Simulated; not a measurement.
# C₂H₆SSi: reading failed and doubtful runs

3 inputs were typed for C₂H₆SSi. Each is run as it stands; the log then has to tell whether the result can be used.

Program: an electronic-structure code, Gaussian basis. Level of theory: the settings change from run to run. These are calculated values, not measurements.

### Step 1. The geometry

The geometry comes from an earlier relaxation with PBE0-D4 in a triple-zeta def2 set; it is a stationary point, not always the lowest conformer.

SMILES `C=C([SiH3])S`, 10 atoms, charge 0, spin multiplicity 1.

Atoms are counted from 1 here; the program's logs count them from 0.

Bond lengths: C1–C2 1.334 Å, C1–H5 1.084 Å, C1–H6 1.087 Å, C2–Si3 1.875 Å, C2–S4 1.752 Å, Si3–H7 1.486 Å, Si3–H8 1.486 Å, Si3–H9 1.484 Å, S4–H10 1.346 Å. Angles: C2–C1–H5 120.6°, C2–C1–H6 122.6°, H5–C1–H6 116.7°, C1–C2–Si3 120.2°, C1–C2–S4 124.9°, Si3–C2–S4 115.0°, C2–Si3–H7 110.3°, C2–Si3–H8 110.3°, C2–Si3–H9 107.7°, H7–Si3–H8 108.3°, H7–Si3–H9 110.1°, H8–Si3–H9 110.1°, C2–S4–H10 97.9°.

Geometry (Å):

```
C    -0.64811    1.26116    0.08771
C     0.13734    0.24855   -0.28333
Si    0.08024   -1.37811    0.64728
S     1.26838    0.29644   -1.61989
H    -1.32520    1.15596    0.92787
H    -0.64810    2.22058   -0.42280
H     1.41671   -1.69515    1.21350
H    -0.31381   -2.48110   -0.26673
H    -0.91629   -1.23886    1.73819
H     1.03165    1.55952   -2.01880
```

### Step 2. Input 1

File in.yaml:

```yaml
crystal:
  periodic: [false, false, false]
  atoms:
    - {symbol: C, position_ang: [-0.680773, 1.273953, -0.209483]}
    - {symbol: C, position_ang: [0.127832, 0.015095, -0.199678]}
    - {symbol: Si, position_ang: [0.184106, -1.458463, 0.538383]}
    - {symbol: S, position_ang: [1.378248, 0.435908, -1.418571]}
    - {symbol: H, position_ang: [-1.205605, 1.391952, 0.705303]}
    - {symbol: H, position_ang: [-0.427660, 2.310748, -0.431694]}
    - {symbol: H, position_ang: [1.237120, -1.762036, 1.007782]}
    - {symbol: H, position_ang: [-0.168824, -2.243413, -0.362676]}
    - {symbol: H, position_ang: [-0.956747, -1.332479, 1.686594]}
    - {symbol: H, position_ang: [0.961818, 1.434697, -1.980709]}
basis:
  gaussian: {orbitals: 6-31G}
total_charge: -1
magnetization: {spin_polarized: true, initial_magnetization: 1}
hamiltonian: {xc: {name: HF}}
correlation: {method: mp2, frozen_orbitals: {C: 0}}
scf: {lower_state_search: off}
output: {forces: true}
```

Command:

```console
dft run in.yaml --threads 2 --pin off --events-out ev --progress --plain --max-ram 4352MiB
```

What it wrote:

```text
Functional definition: HF
  name "HF"
  cite "Fock, Z. Phys. 61, 126 (1930) doi:10.1007/BF01340294"
  parent pbe
  exchange = exact_x
  correlation = 0
these checks for a lower state are left out or cut short: starts, cluster_reference, orbital_swaps, neighbouring_geometries, increment
Error: "frozen_orbitals" has no count for Si
```

Run time: 0.05 s. Hardware: 2 threads of Arm Neoverse V2, shared host.

Diagnosis: The program refused the input. Frozen orbitals are typed for one element alone, and the program wants a count for each. It also asks for charge -1 and multiplicity 2, another species or state than the molecule above. Its coordinates are also moved off the relaxed structure. Fix: leave frozen_orbitals out, or give every element a count that its core really has, and set charge and spin to those of the species named.

### Step 3. Input 2

File in.yaml:

```yaml
crystal:
  periodic: [false, false, false]
  atoms:
    - {symbol: C, position_ang: [-0.626719, 1.137271, 0.040752]}
    - {symbol: C, position_ang: [0.057830, 0.216471, -0.459626]}
    - {symbol: Si, position_ang: [0.155616, -1.430284, 0.709436]}
    - {symbol: S, position_ang: [1.132330, 0.365583, -1.484498]}
    - {symbol: H, position_ang: [-1.377329, 1.077262, 0.845584]}
    - {symbol: H, position_ang: [-0.753851, 2.283927, -0.485567]}
    - {symbol: H, position_ang: [1.481628, -1.727870, 1.253095]}
    - {symbol: H, position_ang: [-0.327788, -2.467279, -0.409620]}
    - {symbol: H, position_ang: [-0.908638, -1.149276, 1.740597]}
    - {symbol: H, position_ang: [1.002373, 1.615537, -1.936163]}
basis:
  gaussian: {orbitals: cc-pVTZ, fitting: {mean_field: cc-pVTZ-jkfit}}
hamiltonian: {xc: {name: HF}}
correlation: {method: mp2, frozen_orbitals: {C: 9}}
```

Same command.

What it wrote:

```text
Functional definition: HF
  name "HF"
  cite "Fock, Z. Phys. 61, 126 (1930) doi:10.1007/BF01340294"
  parent pbe
  exchange = exact_x
  correlation = 0
Error: "frozen_orbitals" has no count for Si
```

Run time: 0.05 s. Hardware: 2 threads of Arm Neoverse V2, shared host.

**Diagnosis.** The program refused the input. Frozen orbitals are typed for one element alone, and the program wants a count for each. Its coordinates are also moved off the relaxed structure. Fix: leave frozen_orbitals out, or give every element a count that its core really has.

### Step 4. Input 3

File in.yaml:

```yaml
crystal:
  periodic: [false, false, false]
  atoms:
    - {symbol: C, position_ang: [-0.648114, 1.261163, 0.087709]}
    - {symbol: C, position_ang: [0.137342, 0.248546, -0.283334]}
    - {symbol: Si, position_ang: [0.080236, -1.378111, 0.647283]}
    - {symbol: S, position_ang: [1.268377, 0.296444, -1.619887]}
    - {symbol: H, position_ang: [-1.325200, 1.155959, 0.927873]}
    - {symbol: H, position_ang: [-0.648099, 2.220585, -0.422802]}
    - {symbol: H, position_ang: [1.416706, -1.695149, 1.213500]}
    - {symbol: H, position_ang: [-0.313810, -2.481096, -0.266729]}
    - {symbol: H, position_ang: [-0.916290, -1.238859, 1.738188]}
    - {symbol: H, position_ang: [1.031653, 1.559520, -2.018801]}
basis:
  gaussian: {orbitals: aug-cc-pVTZ, fitting: {mean_field: def2-universal-jkfit}}
hamiltonian: {xc: {name: HF}}
correlation: {method: mp2, frozen_orbitals: {C: 0}}
```

The command is unchanged.

What it wrote:

```text
Functional definition: HF
  name "HF"
  cite "Fock, Z. Phys. 61, 126 (1930) doi:10.1007/BF01340294"
  parent pbe
  exchange = exact_x
  correlation = 0
Error: "frozen_orbitals" has no count for Si
```

It took 0.05 s on 2 threads of Arm Neoverse V2, shared host.

What is wrong: The program refused the input. Frozen orbitals are typed for one element alone, and the program wants a count for each. Fix: leave frozen_orbitals out, or give every element a count that its core really has.

### Step 5. How the tries ended

```tsv
input	level	ended	cause	time
1	MP2/6-31G	refused	frozen orbitals are typed for one element alone, and the program wants a count for each	0.05 s
2	MP2/cc-pVTZ	refused	frozen orbitals are typed for one element alone, and the program wants a count for each	0.05 s
3	MP2/aug-cc-pVTZ	refused	frozen orbitals are typed for one element alone, and the program wants a count for each	0.05 s
```

3 refused. A refusal costs next to no computing time.
